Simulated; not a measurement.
# ClH₃N₂OW: one molecule under many settings

How do the results and run time of ClH₃N₂OW respond when the settings are drawn wide?

The runs use an electronic-structure code, Gaussian basis; the settings change from run to run.

## Step 1: The relaxed structure

An earlier PBE0-D4 in a triple-zeta def2 set relaxation fixed the geometry. W takes a core potential in def2 sets; no spin-orbit term is included.

SMILES `[NH]=[W](=[NH])([OH])[Cl]`, 8 atoms, charge 0, spin multiplicity 1.

Atoms are counted from 1 here; the program's logs count them from 0.

Bond lengths: N1–W2 1.745 Å, N1–H6 1.008 Å, W2–N3 1.743 Å, W2–O4 1.893 Å, W2–Cl5 2.290 Å, N3–H7 1.007 Å, O4–H8 0.960 Å. Angles: W2–N1–H6 154.2°, N1–W2–N3 111.3°, N1–W2–O4 108.5°, N1–W2–Cl5 108.0°, N3–W2–O4 107.4°, N3–W2–Cl5 108.4°, O4–W2–Cl5 113.3°, W2–N3–H7 157.7°, W2–O4–H8 120.6°.

Geometry (Å):

```tsv
atom	x (Å)	y (Å)	z (Å)
N1	-0.7554	1.2739	0.3725
W2	0.2352	0.0004	-0.2912
N3	1.1984	-0.7629	0.9441
O4	-0.9021	-1.3247	-1.0220
Cl5	1.6477	0.9347	-1.8330
H6	-1.0843	1.8763	1.1112
H7	1.5782	-0.9231	1.8633
H8	-1.8255	-1.1317	-1.2006
```

## Step 2: rPW86-PBE/def2-TZVPD

This run has charge -1, multiplicity 2, atoms shaken by 0.15 Å, D3(BJ) with three-body dispersion.

File in.yaml:

```yaml
crystal:
  periodic: [false, false, false]
  atoms:
    - {symbol: N, position_ang: [-0.858511, 1.206186, 0.177875]}
    - {symbol: W, position_ang: [0.200589, 0.052839, -0.557915]}
    - {symbol: N, position_ang: [0.975825, -0.888819, 0.851776]}
    - {symbol: O, position_ang: [-0.787638, -1.421643, -0.915746]}
    - {symbol: Cl, position_ang: [1.519612, 1.173404, -2.119372]}
    - {symbol: H, position_ang: [-0.985621, 1.907960, 1.193896]}
    - {symbol: H, position_ang: [1.528269, -0.896394, 1.738989]}
    - {symbol: H, position_ang: [-1.812547, -1.132715, -1.200524]}
basis:
  gaussian: {orbitals: def2-TZVPD}
total_charge: -1
magnetization: {spin_polarized: true, initial_magnetization: 1}
hamiltonian: {xc: {name: rPW86-PBE}, dispersion: d3bjatm}
output: {forces: true}
```

Command:

```bash
$ dft run in.yaml --threads 4 --pin off --events-out ev --progress --plain --max-ram 10444MiB
```

The log of the run:

```text
Functional definition: rPW86-PBE
  name "rPW86-PBE"
  cite "Murray, Lee & Langreth, J. Chem. Theory Comput. 5, 2754 (2009) doi:10.1021/ct900365q"
  cite "Perdew, Burke & Ernzerhof, Phys. Rev. Lett. 77, 3865 (1996) doi:10.1103/PhysRevLett.77.3865"
  parent pbe
  exchange = rpw86_x
  correlation = pbe_c
1321 factors; their error is unknown
mean field evaluation 1: about -19427.6299 eV, gradient 8.1e1 eV
mean field evaluation 2: about -19092.0873 eV, gradient 2.4e2 eV
mean field evaluation 4: about -19436.6853 eV, gradient 6.4e1 eV
mean field evaluation 8: about -19453.5608 eV, gradient 9.0e0 eV
mean field evaluation 16: about -19454.0864 eV, gradient 1.8e-1 eV
mean field evaluation 32: about -19454.0709 eV, gradient 5.2e-5 eV
mean field evaluation 64: about -19453.9779 eV, gradient 1.6e-1 eV
mean field -19454.07086935 eV, -714.9239180057 hartree, gradient 5.5e-6 eV, S^2 0.752945; 8 other end points of the search recorded, 0 dependent functions left out
the calculation of the forces begins
reference -19454.07101998 eV, -714.9239235412 hartree; 29, 28 occupied and 201, 202 virtual orbitals, 1321 factors
Total energy: -19454.27965322 eV, -714.9315906714 hartree
Atom 0 at    -0.858511     1.206186     0.177875 Å, force    -2.811146     4.142315     3.340770 eV/Å
Atom 1 at     0.200589     0.052839    -0.557915 Å, force     3.988363    -0.516195     3.265775 eV/Å
Atom 2 at     0.975825    -0.888819     0.851776 Å, force     1.715907     0.922915     0.043896 eV/Å
Atom 3 at    -0.787638    -1.421643    -0.915746 Å, force    -5.835397    -2.048844    -2.770585 eV/Å
Atom 4 at     1.519612     1.173404    -2.119372 Å, force     0.761190     0.426352    -0.728445 eV/Å
Atom 5 at    -0.985621     1.907960     1.193896 Å, force     0.558318    -1.981561    -2.865136 eV/Å
Atom 6 at     1.528269    -0.896394     1.738989 Å, force    -0.726521     0.111032    -0.957330 eV/Å
Atom 7 at    -1.812547    -1.132715    -1.200524 Å, force     2.349288    -1.056014     0.671055 eV/Å
Dipole moment:     0.186460     0.058683    -0.054518 e Å
```

It took 47 s on 4 threads of Arm Neoverse V2, shared host; peak memory 1 GiB.

Largest force 6.777 eV/Å, ⟨S²⟩ 0.753.

## Step 3: CAM-B3LYP/def2-mTZVPP

This run has high accuracy.

File in.yaml:

```yaml
crystal:
  periodic: [false, false, false]
  atoms:
    - {symbol: N, position_ang: [-0.755409, 1.273855, 0.372460]}
    - {symbol: W, position_ang: [0.235227, 0.000410, -0.291228]}
    - {symbol: N, position_ang: [1.198359, -0.762938, 0.944085]}
    - {symbol: O, position_ang: [-0.902124, -1.324660, -1.021994]}
    - {symbol: Cl, position_ang: [1.647745, 0.934706, -1.833006]}
    - {symbol: H, position_ang: [-1.084333, 1.876318, 1.111173]}
    - {symbol: H, position_ang: [1.578189, -0.923145, 1.863264]}
    - {symbol: H, position_ang: [-1.825457, -1.131746, -1.200553]}
basis:
  gaussian: {orbitals: def2-mTZVPP}
hamiltonian: {xc: {name: CAM-B3LYP}}
accuracy: high
output: {forces: true}
```

Launched as before.

The log of the run:

```text
Functional definition: CAM-B3LYP
  name "CAM-B3LYP"
  cite "Yanai, Tew & Handy, Chem. Phys. Lett. 393, 51 (2004) doi:10.1016/j.cplett.2004.06.011"
  cite "Iikura, Tsuneda, Yanai & Hirao, J. Chem. Phys. 115, 3540 (2001) doi:10.1063/1.1383587"
  cite "Becke, Phys. Rev. A 38, 3098 (1988) doi:10.1103/PhysRevA.38.3098"
  cite "Lee, Yang & Parr, Phys. Rev. B 37, 785 (1988) doi:10.1103/PhysRevB.37.785"
  cite "Vosko, Wilk & Nusair, Can. J. Phys. 58, 1200 (1980) doi:10.1139/p80-159"
  parameter alpha = 0.19
  parameter beta = 0.46
  parameter omega = 0.33/bohr
  parameter ac = 0.81
  # Exact exchange under (alpha + beta erf(omega r))/r, Becke's under what is left of 1/r.
  exchange = (1 - alpha - beta)*b88_x + beta*b88_x_sr(omega) + alpha*exact_x + beta*exact_x_lr(omega)
  correlation = (1 - ac)*vwn5_c + ac*lyp_c
2911 factors; integrals over basis functions are off by at most 5.4e-9 eV
565 factors; integrals over basis functions are off by at most 2.0e-9 eV
mean field evaluation 1: about -19408.4602 eV, gradient 1.0e2 eV
mean field evaluation 2: about -19329.7722 eV, gradient 2.2e2 eV
mean field evaluation 4: about -19426.3250 eV, gradient 1.4e1 eV
mean field evaluation 8: about -19426.7899 eV, gradient 1.1e0 eV
mean field evaluation 16: about -19426.7929 eV, gradient 1.3e-3 eV
mean field -19426.79290178 eV, -713.9214711871 hartree, gradient 3.2e-8 eV, S^2 0.000000; 0 other end points of the search recorded, 0 dependent functions left out
the calculation of the forces begins
reference -19426.79292115 eV, -713.9214718992 hartree; 28, 28 occupied and 122, 122 virtual orbitals, 2911 factors
Total energy: -19426.79292115 eV, -713.9214718992 hartree
Atom 0 at    -0.755409     1.273855     0.372460 Å, force    -0.259102     0.293670     0.068094 eV/Å
Atom 1 at     0.235227     0.000410    -0.291228 Å, force    -0.001909     0.058661     0.179845 eV/Å
Atom 2 at     1.198359    -0.762938     0.944085 Å, force     0.238707    -0.257216     0.201099 eV/Å
Atom 3 at    -0.902124    -1.324660    -1.021994 Å, force    -0.164675    -0.309311    -0.128539 eV/Å
Atom 4 at     1.647745     0.934706    -1.833006 Å, force     0.313060     0.200384    -0.352798 eV/Å
Atom 5 at    -1.084333     1.876318     1.111173 Å, force     0.040429    -0.030390     0.051993 eV/Å
Atom 6 at     1.578189    -0.923145     1.863264 Å, force    -0.036444     0.061722     0.032604 eV/Å
Atom 7 at    -1.825457    -1.131746    -1.200553 Å, force    -0.130065    -0.017519    -0.052297 eV/Å
Dipole moment:    -0.418111     0.056196     0.415234 e Å
```

It took 7.5 s on 4 threads of Arm Neoverse V2, shared host; peak memory 0.84 GiB.

Largest force 0.512 eV/Å, dipole 2.84 D.

## Step 4: B97M-V/def2-SVP

This run has multiplicity 3, atoms shaken by 0.15 Å, density fitting with def2-universal-jkfit, a point charge of 0.50 e beside it.

File in.yaml:

```yaml
crystal:
  periodic: [false, false, false]
  atoms:
    - {symbol: N, position_ang: [-0.836919, 1.168076, 0.338107]}
    - {symbol: W, position_ang: [0.411376, 0.073720, -0.188442]}
    - {symbol: N, position_ang: [1.271800, -0.816547, 0.842085]}
    - {symbol: O, position_ang: [-0.569486, -1.280214, -0.858777]}
    - {symbol: Cl, position_ang: [1.602159, 0.985664, -1.874659]}
    - {symbol: H, position_ang: [-1.469383, 2.224830, 1.120478]}
    - {symbol: H, position_ang: [1.949698, -1.111119, 1.918605]}
    - {symbol: H, position_ang: [-1.875764, -1.161690, -1.046346]}
basis:
  gaussian: {orbitals: def2-SVP, fitting: {mean_field: def2-universal-jkfit}, point_charges: [{charge: 0.50, position_ang: [5.020, -0.729, 0.914]}]}
magnetization: {spin_polarized: true, initial_magnetization: 2}
hamiltonian: {xc: {name: B97M-V}}
```

Launched as before.

The log of the run:

```text
Functional definition: B97M-V
  name "B97M-V"
  cite "Mardirossian & Head-Gordon, J. Chem. Phys. 142, 074111 (2015) doi:10.1063/1.4907719"
  cite "Becke, J. Chem. Phys. 107, 8554 (1997) doi:10.1063/1.475007"
  cite "Vydrov & Van Voorhis, J. Chem. Phys. 133, 244103 (2010) doi:10.1063/1.3521275"
  # Of w^i u^j: cxij and so on, Table III.
  parameter cx00 = 1.000
  parameter cx01 = 1.308
  parameter cx02 = 1.901
  parameter cx10 = 0.416
  parameter cx11 = 3.070
  parameter css00 = 1.000
  parameter css02 = -1.855
  parameter css10 = -5.668
  parameter css32 = -20.497
  parameter css42 = -20.364
  parameter cos00 = 1.000
  parameter cos01 = 1.573
  parameter cos03 = -6.298
  parameter cos10 = 2.535
  parameter cos32 = -6.427
  parameter b = 6.0
  parameter c = 0.01
  gx(w, u) = cx00 + cx01*u + cx02*u^2 + (cx10 + cx11*u)*w
  gss(w, u) = css00 + css02*u^2 + css10*w + (css32*w^3 + css42*w^4)*u^2
  gos(w, u) = cos00 + cos01*u + cos03*u^3 + cos10*w + cos32*w^3*u^2
  exchange = spin_sum(e_x_unif_s*gx(b97_w, b97_u_x))
  correlation = spin_sum(e_c_pw_mod_same_spin*gss(b97_w, b97_u_same))
      + integral(e_c_pw_mod_opposite_spin*gos(b97_w_opposite, b97_u_opposite)) + vv10(b, c)
640 factors; integrals over basis functions are off by at most 4.3e-1 eV
mean field evaluation 1: about -19380.0912 eV, gradient 7.3e1 eV
mean field evaluation 2: about -19183.7945 eV, gradient 1.9e2 eV
mean field evaluation 4: about -19368.1414 eV, gradient 8.8e1 eV
mean field evaluation 8: about -19405.6240 eV, gradient 7.2e0 eV
mean field evaluation 16: about -19405.9683 eV, gradient 1.2e-1 eV
mean field evaluation 32: about -19405.9786 eV, gradient 1.4e0 eV
mean field evaluation 64: about -19405.8956 eV, gradient 3.7e0 eV
mean field evaluation 96: about -19404.7711 eV, gradient 4.9e0 eV
mean field evaluation 128: about -19405.9902 eV, gradient 5.1e-2 eV
mean field -19405.99061297 eV, -713.1570011738 hartree, gradient 8.1e-6 eV, S^2 2.011644; 10 other end points of the search recorded, 0 dependent functions left out
reference -19405.99070348 eV, -713.1570044999 hartree; 29, 27 occupied and 78, 80 virtual orbitals, 640 factors
Total energy: -19405.99070348 eV, -713.1570044999 hartree
```

Run time: 54 s. Hardware: 4 threads of Arm Neoverse V2, shared host.

⟨S²⟩ 2.012.

## Step 5: MP2/def2-SVP

This run has high accuracy.

File in.yaml:

```yaml
crystal:
  periodic: [false, false, false]
  atoms:
    - {symbol: N, position_ang: [-0.755409, 1.273855, 0.372460]}
    - {symbol: W, position_ang: [0.235227, 0.000410, -0.291228]}
    - {symbol: N, position_ang: [1.198359, -0.762938, 0.944085]}
    - {symbol: O, position_ang: [-0.902124, -1.324660, -1.021994]}
    - {symbol: Cl, position_ang: [1.647745, 0.934706, -1.833006]}
    - {symbol: H, position_ang: [-1.084333, 1.876318, 1.111173]}
    - {symbol: H, position_ang: [1.578189, -0.923145, 1.863264]}
    - {symbol: H, position_ang: [-1.825457, -1.131746, -1.200553]}
basis:
  gaussian: {orbitals: def2-SVP}
hamiltonian: {xc: {name: HF}}
correlation: {method: mp2}
accuracy: high
```

Same command.

The log of the run:

```text
Functional definition: HF
  name "HF"
  cite "Fock, Z. Phys. 61, 126 (1930) doi:10.1007/BF01340294"
  parent pbe
  exchange = exact_x
  correlation = 0
2394 factors; integrals over basis functions are off by at most 9.3e-9 eV
mean field evaluation 1: about -19343.2644 eV, gradient 6.7e1 eV
mean field evaluation 2: about -19343.2772 eV, gradient 6.7e1 eV
mean field evaluation 4: about -19352.2048 eV, gradient 8.9e0 eV
mean field evaluation 8: about -19352.3896 eV, gradient 2.9e-1 eV
mean field -19352.39041943 eV, -711.1872303927 hartree, gradient 2.9e-8 eV, S^2 0.000000; 0 other end points of the search recorded, 0 dependent functions left out
8 core orbitals not correlated: weight in the atoms' cores, before any rotation towards them, 1.000 or more for the frozen orbitals, at most 0.000 for the correlated occupied ones
reference -19352.39041943 eV, -711.1872303927 hartree; 20, 20 occupied and 79, 79 virtual orbitals, 2394 factors
second order -28.59084420 eV of doubles, -0.00000000 eV of singles
Total energy: -19380.98126363 eV, -712.2379245374 hartree
```

It took 1.6 s on 4 threads of Arm Neoverse V2, shared host.

## Step 6: BHLYP/def2-TZVPD

Options: relativity set to none, the search for lower states set to off.

in.yaml: that of step 5 with these lines changed.

```diff
@@ -12,5 +12,5 @@
 basis:
-  gaussian: {orbitals: def2-SVP}
-hamiltonian: {xc: {name: HF}}
-correlation: {method: mp2}
-accuracy: high
+  gaussian: {orbitals: def2-TZVPD}
+hamiltonian: {xc: {name: BHLYP}, pseudopotentials: {relativity: none}}
+scf: {lower_state_search: off}
+output: {forces: true}
```

The command is unchanged.

The log of the run:

```text
Functional definition: BHLYP
  name "BHLYP"
  cite "Becke, J. Chem. Phys. 98, 1372 (1993) doi:10.1063/1.464304"
  cite "Becke, Phys. Rev. A 38, 3098 (1988) doi:10.1103/PhysRevA.38.3098"
  cite "Lee, Yang & Parr, Phys. Rev. B 37, 785 (1988) doi:10.1103/PhysRevB.37.785"
  parameter a = 0.5
  exchange = (1 - a)*b88_x + a*exact_x
  correlation = lyp_c
these checks for a lower state are left out or cut short: stability, starts, cluster_reference, orbital_swaps, neighbouring_geometries, increment
1549 factors; their error is unknown
mean field evaluation 1: about -19406.8978 eV, gradient 9.8e1 eV
mean field evaluation 2: about -19334.4967 eV, gradient 2.2e2 eV
mean field evaluation 4: about -19423.6427 eV, gradient 1.3e1 eV
mean field evaluation 8: about -19423.9637 eV, gradient 2.8e-1 eV
mean field evaluation 16: about -19424.0940 eV, gradient 3.9e-4 eV
mean field -19424.09402529 eV, -713.8222893055 hartree, gradient 3.6e-6 eV, S^2 0.000000; 0 other end points of the search recorded, 0 dependent functions left out
the calculation of the forces begins
reference -19424.09424301 eV, -713.8222973065 hartree; 28, 28 occupied and 202, 202 virtual orbitals, 1549 factors
Total energy: -19424.09424301 eV, -713.8222973065 hartree
Atom 0 at    -0.755409     1.273855     0.372460 Å, force     0.084868    -0.044395     0.108149 eV/Å
Atom 1 at     0.235227     0.000410    -0.291228 Å, force    -0.116318    -0.013286     0.655447 eV/Å
Atom 2 at     1.198359    -0.762938     0.944085 Å, force    -0.059658     0.106991     0.029080 eV/Å
Atom 3 at    -0.902124    -1.324660    -1.021994 Å, force    -0.395646     0.197041    -0.086187 eV/Å
Atom 4 at     1.647745     0.934706    -1.833006 Å, force     0.103055     0.056916    -0.146083 eV/Å
Atom 5 at    -1.084333     1.876318     1.111173 Å, force     0.121959    -0.222288    -0.276628 eV/Å
Atom 6 at     1.578189    -0.923145     1.863264 Å, force    -0.140993     0.062782    -0.337414 eV/Å
Atom 7 at    -1.825457    -1.131746    -1.200553 Å, force     0.402733    -0.143760     0.053636 eV/Å
Dipole moment:    -0.400073     0.067184     0.381159 e Å
Checks for a lower state left out: stability, starts, cluster_reference, orbital_swaps, neighbouring_geometries, increment
```

It took 3.4 s on 4 threads of Arm Neoverse V2, shared host; peak memory 0.69 GiB.

Largest force 0.666 eV/Å, dipole 2.67 D.

(Continued in part 2 of 2.)
